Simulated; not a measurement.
# LiIn: single points about a listed cell, part 2 of 2

A set of self-consistent runs on LiIn under moves of single atoms, further strains and shifts, distortions that keep the symmetry, other functionals, to map its energy surface near the listed cell.

DFT PBE, scalar-relativistic, plane waves, PAW. Earlier steps stand in the parts before.

### 4 One atom moved

The change: atom 3 (In) moved by 0.09 Å.

input.yaml

```yaml
crystal:
  lattice:
    - [0.0, 3.393, 3.393]
    - [3.393, 0.0, 3.393]
    - [3.393, 3.393, 0.0]
  atoms:
    - { symbol: Li, position: [0.0, 0.0, 0.0] }
    - { symbol: Li, position: [0.25, 0.25, 0.25] }
    - { symbol: In, position: [0.4867374005, 0.5132625995, 0.5132625995] }
    - { symbol: In, position: [0.75, 0.75, 0.75] }
basis:
  ecutwfc: 420
kpoints:
  mp_grid: { grid: [10, 10, 10] }
hamiltonian:
  xc: pbe
scf:
  occupations: { method: gaussian, width: 0.1 }
output:
  forces: true
  stress: true
  eigenvalues: true
  populations: true
```

Started as:

```
$ dft run input.yaml --threads 1 --pin off --max-ram 1331MiB --backend cpu --events-out ev --progress --plain --runs-dir out
```

The log of the run (excerpt; [...] marks lines left out):

```text
Warning: RAYON_NUM_THREADS=1 ignored (pool sized by the plan → 1); use --threads N
[...]
Pseudopotentials: kind: paw
Pseudopotential: Li, paw, valence charge 3, recommended cutoff 420 eV (normal), Li.paw
Pseudopotential: In, paw, valence charge 13, recommended cutoff 420 eV (normal), In.paw
Functional definition: PBE
[...]
Crystal: 4 atoms, lattice volume = 78.123 Å³
Basis set: ecut = 420 eV, 1471 PW (Γ), exchange–correlation on 72×72×72 points (8 copies of the dense FFT grid, shifted against one another)
Bands: 20, of which v1, the nominal top of the filled ones, is band 16 counted from 1 (15 counted from 0)
Symmetry: 4 space group operations
Space group: Imm2 (ITA 44), of the structure as read, at distance tolerance 4.3e-5 Å
k-points: 171 of 1000 (time reversal used)
[...]
Entropy (-TS):   -0.004725 eV (-1.181 meV/atom)
Fermi energy:    8.555730 eV
[...]
--- Forces (eV/Å), atoms counted from 1 ---
  atom   1  Li     0.00940347     0.00000000    -0.00000000
  atom   2  Li     0.07524687    -0.00000000    -0.00000000
  atom   3  In    -0.38921070    -0.00000000     0.00000000
  atom   4  In     0.30455706     0.00000000     0.00000000
[...]
--- Stress (GPa, compression-positive) ---
        1.884461      -0.000000      -0.000000
        0.000000       2.020337       0.598595
       -0.000000       0.598595       2.020337
  P = ⅓ Tr σ = 1.9750 GPa (19.750 kbar)
--- Band table (eV; the first three rows and the last of 171) ---
  k-point 0: bands = ["-38.9947", "-38.9758", "-6.7844", "-6.7670", "-6.7345", "-6.7134", "-6.7093", "-6.3618", "-6.3464", "-6.3402", "-6.2879", "-6.2836", "-0.7759", "9.0067", "9.1468", "9.2175", "9.3833", "9.4285", "9.5721", "9.7404"]
[...]
--- Löwdin populations: 4 sites ---
  site symbol       q [e]
     0     Li      2.2814
     1     Li      2.2811
     2     In     13.6499
     3     In     13.6483
  spilling = 0.004353 (of n_electrons = 32.000000)
```

Wall time 38 s (1 thread of an Arm CPU, shared host); peak memory 0.47 GiB.

By site:

| atom | Löwdin electrons |
| --- | --- |
| Li1 | 2.28 |
| Li2 | 2.28 |
| In3 | 13.65 |
| In4 | 13.65 |

### 5 Another functional, on a distorted cell: r2SCAN

What differs from the listed cell: strain xx, yy, zz, yz, xz, xy = -3.9, -3.9, -3.9, +0.0, +0.0, +0.0 %.

input.yaml

```yaml
crystal:
  lattice:
    - [0.0, 3.26087658, 3.26087658]
    - [3.26087658, 0.0, 3.26087658]
    - [3.26087658, 3.26087658, 0.0]
  atoms:
    - { symbol: Li, position: [0.0, 0.0, 0.0] }
    - { symbol: Li, position: [0.25, 0.25, 0.25] }
    - { symbol: In, position: [0.5, 0.5, 0.5] }
    - { symbol: In, position: [0.75, 0.75, 0.75] }
basis:
  ecutwfc: 500
kpoints:
  mp_grid: { grid: [12, 12, 12] }
hamiltonian:
  xc: r2scan
scf:
  occupations: { method: gaussian, width: 0.1 }
output:
  forces: true
  stress: true
  eigenvalues: true
```

Started as:

```
$ dft run input.yaml --threads 1 --pin off --max-ram 1331MiB --backend cpu --events-out ev --progress --plain --runs-dir out
```

The log of the run (excerpt; [...] marks lines left out):

```text
Warning: RAYON_NUM_THREADS=1 ignored (pool sized by the plan → 1); use --threads N
[...]
[... 1 set-up line as earlier in the session ...]
Pseudopotential: Li, paw, valence charge 3, recommended cutoff 500 eV (meta_gga), Li.paw
Pseudopotential: In, paw, valence charge 13, recommended cutoff 500 eV (meta_gga), In.paw
Functional definition: r2SCAN
[...]
Crystal: 4 atoms, lattice volume = 69.348 Å³
Basis set: ecut = 500 eV, 1807 PW (Γ), exchange–correlation on 144×144×144 points (64 copies of the dense FFT grid, shifted against one another)
Bands: 20, of which v1, the nominal top of the filled ones, is band 16 counted from 1 (15 counted from 0)
[... 2 set-up lines as earlier in the session ...]
k-points: 72 of 1728
[...]
SCF converged after 7 iterations
Free energy (F): -11635.126877 eV
[...]
E sigma→0 (E₀):  -11635.125334 eV
Entropy (-TS):   -0.003086 eV (-0.771 meV/atom)
Fermi energy:    10.259078 eV
[...]
--- Forces (eV/Å), atoms counted from 1 ---
  atom   1  Li     0.00000000    -0.00000000     0.00000000
  atom   2  Li     0.00000000    -0.00000000     0.00000000
  atom   3  In    -0.00000000     0.00000000    -0.00000000
  atom   4  In     0.00000000     0.00000000     0.00000000
[...]
--- Stress (GPa, compression-positive) ---
        7.430836      -0.000000       0.000000
       -0.000000       7.430836       0.000000
       -0.000000       0.000000       7.430836
  P = ⅓ Tr σ = 7.4308 GPa (74.308 kbar)
--- Band table (eV; the first three rows and the last of 72) ---
  k-point 0: bands = ["-39.2793", "-39.2511", "-6.1787", "-6.1787", "-6.1787", "-6.1227", "-6.1227", "-5.6212", "-5.6212", "-5.6212", "-5.5047", "-5.5047", "-0.5863", "10.7289", "10.7289", "10.7289", "11.0735", "11.0735", "11.0735", "11.8124"]
[...]
```

Run time: 18 s. Hardware: 1 thread of an Arm CPU, shared host; peak memory 0.6 GiB.

### 6 A distortion that keeps the symmetry

Against the listed cell: strain xx, yy, zz, yz, xz, xy = +2.7, +2.7, +2.7, +0.0, +0.0, +0.0 %.

Edit input.yaml of step 5 so:

```diff
@@ -2,5 +2,5 @@
   lattice:
-    - [0.0, 3.26087658, 3.26087658]
-    - [3.26087658, 0.0, 3.26087658]
-    - [3.26087658, 3.26087658, 0.0]
+    - [0.0, 3.48488244, 3.48488244]
+    - [3.48488244, 0.0, 3.48488244]
+    - [3.48488244, 3.48488244, 0.0]
   atoms:
@@ -11,3 +11,3 @@
 basis:
-  ecutwfc: 500
+  ecutwfc: 420
 kpoints:
@@ -15,3 +15,3 @@
 hamiltonian:
-  xc: r2scan
+  xc: pbe
 scf:
```

Started as:

```
$ dft run input.yaml --threads 1 --pin off --max-ram 1331MiB --backend cpu --events-out ev --progress --plain --runs-dir out
```

The log of the run (excerpt; [...] marks lines left out):

```text
Warning: RAYON_NUM_THREADS=1 ignored (pool sized by the plan → 1); use --threads N
[...]
[... 4 set-up lines as earlier in the session ...]
[...]
Crystal: 4 atoms, lattice volume = 84.644 Å³
Basis set: ecut = 420 eV, 1639 PW (Γ), exchange–correlation on 72×72×72 points (8 copies of the dense FFT grid, shifted against one another)
Bands: 20, of which v1, the nominal top of the filled ones, is band 16 counted from 1 (15 counted from 0)
[... 1 set-up line as earlier in the session ...]
Space group: Fd-3m (ITA 227), of the structure as read, at distance tolerance 4.4e-5 Å
k-points: 72 of 1728
[...]
SCF iter   1: F=—  HF=-11606.147631 eV  |F-HF|=—  |Δ(HF+E_count)|=         —  Δρ=1.21e-3  dr2=1.79e-3  ethr=1.77e-3  ⟨swp⟩=5.5  Hψ=6766  notcnv=0
[...]
SCF converged after 6 iterations
Free energy (F): -11606.145441 eV
[...]
E sigma→0 (E₀):  -11606.143080 eV
Entropy (-TS):   -0.004723 eV (-1.181 meV/atom)
Fermi energy:    7.596342 eV
[...]
--- Forces (eV/Å), atoms counted from 1 ---
  atom   1  Li    -0.00000000    -0.00000000     0.00000000
  atom   2  Li    -0.00000000     0.00000000     0.00000000
  atom   3  In     0.00000000    -0.00000000     0.00000000
  atom   4  In     0.00000000    -0.00000000     0.00000000
[...]
--- Stress (GPa, compression-positive) ---
       -0.936277      -0.000000       0.000000
       -0.000000      -0.936277      -0.000000
       -0.000000      -0.000000      -0.936277
  P = ⅓ Tr σ = -0.9363 GPa (-9.363 kbar)
--- Band table (eV; the first three rows and the last of 72) ---
  k-point 0: bands = ["-39.9372", "-39.9235", "-7.4735", "-7.4735", "-7.4735", "-7.4297", "-7.4297", "-7.1329", "-7.1329", "-7.1329", "-7.0876", "-7.0876", "-1.2036", "7.7857", "8.2998", "8.2998", "8.2998", "8.6957", "8.6957", "8.6957"]
[...]
```

Wall time 8.1 s (1 thread of an Arm CPU, shared host); peak memory 0.4 GiB.

### 7 A distortion of lower symmetry

Against the listed cell: strain xx, yy, zz, yz, xz, xy = +3.3, +0.3, +3.3, +0.0, +0.0, +0.0 %; atoms moved by 0.10 Å root mean square, at most 0.10 Å.

input.yaml

```yaml
crystal:
  lattice:
    - [0.0, 3.40165215, 3.50344215]
    - [3.50344215, 0.0, 3.50344215]
    - [3.50344215, 3.40165215, 0.0]
  atoms:
    - { symbol: Li, position: [0.0147362216, -0.0147362216, 0.0147362216] }
    - { symbol: Li, position: [0.2647362216, 0.2352637784, 0.2647362216] }
    - { symbol: In, position: [0.4852637784, 0.5147362216, 0.4852637784] }
    - { symbol: In, position: [0.7352637784, 0.7647362216, 0.7352637784] }
basis:
  ecutwfc: 420
kpoints:
  mp_grid: { grid: [10, 10, 10] }
hamiltonian:
  xc: pbe
scf:
  occupations: { method: gaussian, width: 0.1 }
output:
  forces: true
  stress: true
  eigenvalues: true
  populations: true
```

Started as:

```
$ dft run input.yaml --threads 1 --pin off --max-ram 1331MiB --backend cpu --events-out ev --progress --plain --runs-dir out
```

The log of the run (excerpt; [...] marks lines left out):

```text
Warning: RAYON_NUM_THREADS=1 ignored (pool sized by the plan → 1); use --threads N
[...]
[... 4 set-up lines as earlier in the session ...]
[...]
Crystal: 4 atoms, lattice volume = 83.504 Å³
Basis set: ecut = 420 eV, 1623 PW (Γ), exchange–correlation on 72×72×72 points (8 copies of the dense FFT grid, shifted against one another)
Bands: 20, of which v1, the nominal top of the filled ones, is band 16 counted from 1 (15 counted from 0)
Symmetry: 8 space group operations
Space group: I41md (ITA 109), of the structure as read, at distance tolerance 4.4e-5 Å
k-points: 102 of 1000 (time reversal used)
[...]
Entropy (-TS):   -0.004387 eV (-1.097 meV/atom)
Fermi energy:    7.734901 eV
[...]
--- Forces (eV/Å), atoms counted from 1 ---
  atom   1  Li    -0.00000000    -0.16633412    -0.00000000
  atom   2  Li    -0.00000000    -0.16633412     0.00000000
  atom   3  In     0.00000000     0.16629062     0.00000000
  atom   4  In     0.00000000     0.16629062    -0.00000000
[...]
--- Stress (GPa, compression-positive) ---
       -0.348651      -0.000000      -0.000000
       -0.000000      -0.195967      -0.000000
       -0.000000      -0.000000      -0.348651
  P = ⅓ Tr σ = -0.2978 GPa (-2.978 kbar)
--- Band table (eV; the first three rows and the last of 102) ---
  k-point 0: bands = ["-39.7671", "-39.7525", "-7.3794", "-7.3599", "-7.3599", "-7.3270", "-7.3153", "-7.0186", "-7.0186", "-7.0077", "-6.9698", "-6.9646", "-1.1405", "7.9602", "8.3953", "8.3953", "8.4377", "8.7581", "8.8826", "8.8826"]
[...]
--- Löwdin populations: 4 sites ---
  site symbol       q [e]
     0     Li      2.2895
     1     Li      2.2895
     2     In     13.6433
     3     In     13.6433
  spilling = 0.004206 (of n_electrons = 32.000000)
```

Run time: 23 s. Hardware: 1 thread of an Arm CPU, shared host; peak memory 0.4 GiB.

Per atom:

| atom | Löwdin electrons |
| --- | --- |
| Li1 | 2.29 |
| Li2 | 2.29 |
| In3 | 13.64 |
| In4 | 13.64 |

Sizes of the forces (eV/Å): Li1 0.17, Li2 0.17, In3 0.17, In4 0.17.

### 8 All points side by side

What follows sums up all 2 parts.

| step | case | energy (meV/atom) | pressure (GPa) | largest force (eV/Å) | gap on the mesh (eV) |
| --- | --- | --- | --- | --- | --- |
| 2 | a distortion that keeps the symmetry | +0.0 | 8.3 | 0.00 | 0.00 |
| 4 | one atom moved | -58.5* | 2.0 | 0.39 | 0.00 |
| 5 | another functional, on a distorted cell: r2SCAN | n/a | 7.4 | 0.00 | 0.00 |
| 6 | a distortion that keeps the symmetry | -67.0 | -0.9 | 0.00 | 0.00 |
| 7 | a distortion of lower symmetry | -60.1* | -0.3 | 0.17 | 0.00 |

Energies are counted from step 2, with the smearing taken to zero; a star marks another k mesh, which can shift energies by itself, so starred rows don't rank against the others. Other atoms or functionals have another zero of energy (n/a). A gap of 0.00 means none on the mesh at this level.

In words: Among the distorted cells of the listed formula and level the largest force, 0.39 eV/Å, acts on In3 in step 4. The pressure is 8.3 GPa in the smallest cell and -0.9 GPa in the largest; between them shape and moved atoms count too. The distorted cells of the listed formula and level show no gap on the mesh.
